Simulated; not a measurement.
**Hf4CuP: a listed cell, distorted in several ways**

A set of self-consistent runs on Hf4CuP under further strains and shifts, other functionals, to map its energy surface near the listed cell.

Computed with an electronic-structure code (DFT r2SCAN, scalar-relativistic, plane waves, PAW, unless a step's input says otherwise).

1 further run of the same task is left out (set aside as unsound or not needed).

### 1 The structure to begin with

Symmetry: P4/mcc, No. 124, tetragonal system. Conventional cell: a = 6.488 Å, b = 6.488 Å, c = 5.216 Å, α = 90.00°, β = 90.00°, γ = 90.00°. Hf (site symmetry m) is surrounded by 2 P at 2.76 Å and 2 Cu at 2.79 Å and 3 Hf at 2.87 to 3.12 Å. Cu (site symmetry 422) is surrounded by 2 Cu at 2.61 Å and 8 Hf at 2.79 Å. Around P (site symmetry 422) lie 2 P at 2.61 Å and 8 Hf at 2.76 Å.

Coordinates:

```
Hf Cu P
1.0
     6.48772    0.00000    0.00000
     0.00000    6.48772    0.00000
     0.00000    0.00000    5.21554
Hf Cu P
8 2 2
Direct
  0.15891 0.65368 0.50000
  0.84109 0.34632 0.50000
  0.65368 0.84109 0.50000
  0.34632 0.15891 0.50000
  0.15891 0.34632 0.00000
  0.84109 0.65368 0.00000
  0.65368 0.15891 0.00000
  0.34632 0.84109 0.00000
  0.00000 0.00000 0.25000
  0.00000 0.00000 0.75000
  0.50000 0.50000 0.25000
  0.50000 0.50000 0.75000
```

The structure comes from the Materials Project (structure only).

### 2 Another functional, on a distorted cell: PBEsol

What differs from the listed cell: strain xx, yy, zz, yz, xz, xy = -2.0, -2.0, -2.0, +0.0, +0.0, +0.0 %.

input.yaml reads:

```yaml
crystal:
  lattice:
    - [6.3599109357, 0.0, 0.0]
    - [0.0, 6.3599109357, 0.0]
    - [0.0, 0.0, 5.1127919014]
  atoms:
    - { symbol: Hf, position: [0.158906, 0.653675, 0.5] }
    - { symbol: Hf, position: [0.841094, 0.346325, 0.5] }
    - { symbol: Hf, position: [0.653675, 0.841094, 0.5] }
    - { symbol: Hf, position: [0.346325, 0.158906, 0.5] }
    - { symbol: Hf, position: [0.158906, 0.346325, 0.0] }
    - { symbol: Hf, position: [0.841094, 0.653675, 0.0] }
    - { symbol: Hf, position: [0.653675, 0.158906, 0.0] }
    - { symbol: Hf, position: [0.346325, 0.841094, 0.0] }
    - { symbol: Cu, position: [0.0, 0.0, 0.25] }
    - { symbol: Cu, position: [0.0, 0.0, 0.75] }
    - { symbol: P, position: [0.5, 0.5, 0.25] }
    - { symbol: P, position: [0.5, 0.5, 0.75] }
basis:
  ecutwfc: 420
kpoints:
  mp_grid: { grid: [6, 6, 8] }
hamiltonian:
  xc: pbesol
scf:
  occupations: { method: gaussian, width: 0.1 }
output:
  forces: true
  stress: true
  eigenvalues: true
```

Run with:

```sh
$ dft run input.yaml --threads 2 --pin off --max-ram 3584MiB --backend cpu --events-out ev --progress --plain --runs-dir out
```

Output, shortened:

```text
Warning: RAYON_NUM_THREADS=2 ignored (pool sized by the plan → 2); use --threads N
[...]
Pseudopotentials: kind: paw
Pseudopotential: Hf, paw, valence charge 26, recommended cutoff 420 eV (normal), Hf.paw
Pseudopotential: Cu, paw, valence charge 19, recommended cutoff 420 eV (normal), Cu.paw
Pseudopotential: P, paw, valence charge 5, recommended cutoff 420 eV (normal), P.paw
Functional definition: PBEsol
[...]
Crystal: 12 atoms, lattice volume = 206.805 Å³
Basis set: ecut = 420 eV, 4061 PW (Γ), exchange–correlation on 90×90×72 points (8 copies of the dense FFT grid, shifted against one another)
Bands: 154, of which v1, the nominal top of the filled ones, is band 128 counted from 1 (127 counted from 0)
Symmetry: 16 space group operations
Space group: P4/mcc (ITA 124), of the structure as read, at distance tolerance 5.9e-5 Å
k-points: 50 of 288
[...]
SCF iter   1: F=—  HF=-139448.777382 eV  |F-HF|=—  |Δ(HF+E_count)|=         —  Δρ=1.47e-2  dr2=3.40e-1  ethr=1.77e-3  ⟨swp⟩=5.2  Hψ=24806  notcnv=0  defer=235
[...]
SCF iter   9: F=-139448.730999 eV  HF=-139448.730999 eV  |F-HF|=1.60e-8  |Δ(HF+E_count)|=   1.62e-8  Δρ=1.78e-6  dr2=1.42e-8  ethr=3.91e-11  ⟨swp⟩=4.1  Hψ=26140  notcnv=0
[...]
SCF converged after 9 iterations
Free energy (F): -139448.730999 eV
[...]
E sigma→0 (E₀):  -139448.704703 eV
Entropy (-TS):   -0.052592 eV (-4.383 meV/atom)
Fermi energy:    20.528025 eV
[...]
--- Forces (eV/Å), atoms counted from 1 ---
  atom   1  Hf     0.04909414     0.10030831     0.00000000
  atom   2  Hf    -0.04909414    -0.10030831    -0.00000000
  atom   3  Hf     0.10030831    -0.04909414    -0.00000000
  atom   4  Hf    -0.10030831     0.04909414     0.00000000
  atom   5  Hf     0.04909414    -0.10030831     0.00000000
  atom   6  Hf    -0.04909414     0.10030831    -0.00000000
  atom   7  Hf     0.10030831     0.04909414     0.00000000
  atom   8  Hf    -0.10030831    -0.04909414    -0.00000000
[...]
--- Stress (GPa, compression-positive) ---
        3.212153       0.000000       0.000000
        0.000000       3.212153       0.000000
        0.000000       0.000000       3.490858
  P = ⅓ Tr σ = 3.3051 GPa (33.051 kbar)
--- Band table (eV; the first three rows and the last of 50) ---
[...]
```

Wall time 26 s (2 threads of Intel Xeon 6975P-C (Granite Rapids), shared host); peak memory 1.5 GiB.

### 3 Changing settings: mp_grid.shift [0.5, 0.5, 0.5], hubbard.sites [{species: Hf, l: d, u_eff: 5.0}], hubbard.double_counting fll

Edit input.yaml of step 2 so:

```diff
@@ -21,5 +21,6 @@
 kpoints:
-  mp_grid: { grid: [6, 6, 8] }
+  mp_grid: { grid: [6, 6, 8], shift: [0.5, 0.5, 0.5] }
 hamiltonian:
   xc: pbesol
+  hubbard: { sites: [{ species: Hf, l: d, u_eff: 5.0 }], double_counting: fll }
 scf:
@@ -28,3 +29,3 @@
   forces: true
+  eigenvalues: true
   stress: true
-  eigenvalues: true
```

Run with:

```sh
$ dft run input.yaml --threads 2 --pin off --max-ram 3584MiB --backend cpu --events-out ev --progress --plain --runs-dir out
```

Output, shortened:

```text
Warning: RAYON_NUM_THREADS=2 ignored (pool sized by the plan → 2); use --threads N
Hf: projections on atomic orbitals take those of the free atom [Kr 4d10] 4f14 5s2 5p6 5d2 6s2, of charge +0.00 (hamiltonian.pseudopotentials.projection_atoms); the dataset's partial waves leave at most 4.9e-5 of an orbital's norm unspanned inside its sphere
Cu: projections on atomic orbitals take those of the free atom [Ne] 3s2 3p6 3d10 4s1, of charge +0.00 (hamiltonian.pseudopotentials.projection_atoms); the dataset's partial waves leave at most 2.0e-6 of an orbital's norm unspanned inside its sphere
P: projections on atomic orbitals take those of the free atom [Ne] 3s2 3p3, of charge +0.00 (hamiltonian.pseudopotentials.projection_atoms); the dataset's partial waves leave at most 1.0e-7 of an orbital's norm unspanned inside its sphere
[...]
[... 1 set-up line as earlier in the session ...]
[...]
SCF converged after 15 iterations
Free energy (F): -139405.295794 eV
[...]
E sigma→0 (E₀):  -139405.271864 eV
Entropy (-TS):   -0.047860 eV (-3.988 meV/atom)
Fermi energy:    21.196282 eV
[...]
--- Forces (eV/Å), atoms counted from 1 ---
  atom   1  Hf     0.05169151     0.16144003     0.00000000
  atom   2  Hf    -0.05169151    -0.16144003    -0.00000000
  atom   3  Hf     0.16144003    -0.05169151    -0.00000000
  atom   4  Hf    -0.16144003     0.05169151     0.00000000
  atom   5  Hf     0.05169151    -0.16144003     0.00000000
  atom   6  Hf    -0.05169151     0.16144003    -0.00000000
  atom   7  Hf     0.16144003     0.05169151     0.00000000
  atom   8  Hf    -0.16144003    -0.05169151    -0.00000000
[...]
--- Stress (GPa, compression-positive) ---
       10.721148       0.000000       0.000000
        0.000000      10.721148       0.000000
        0.000000       0.000000      10.807821
  P = ⅓ Tr σ = 10.7500 GPa (107.500 kbar)
--- Band table (eV; the first three rows and the last of 24) ---
[...]
Occupation matrices written to <dir>
```

It took 26 s on 2 threads of Intel Xeon 6975P-C (Granite Rapids), shared host; peak memory 1.4 GiB.

| run | ending | energy change | pressure (GPa) | gap (eV) | force (eV/Å) | cycles | time |
| --- | --- | --- | --- | --- | --- | --- | --- |
| step 2 | converged | 0 | 3.3 | 0.00 | 0.11 | 9 | 26 s |
| variant | converged | +3.62 eV/atom (U changed: no physical gain or loss) | 10.8 | 0.00 | 0.17 | 15 | 26 s |

Changing the k-point mesh and Hubbard U moves the energy by +3.62 eV/atom, and the pressure goes from 3.3 to 10.8 GPa and the largest force goes from 0.11 to 0.17 eV/Å. The U term adds an energy of its own, so the shift says nothing about which run is better.

(Continued in part 2 of 2.)
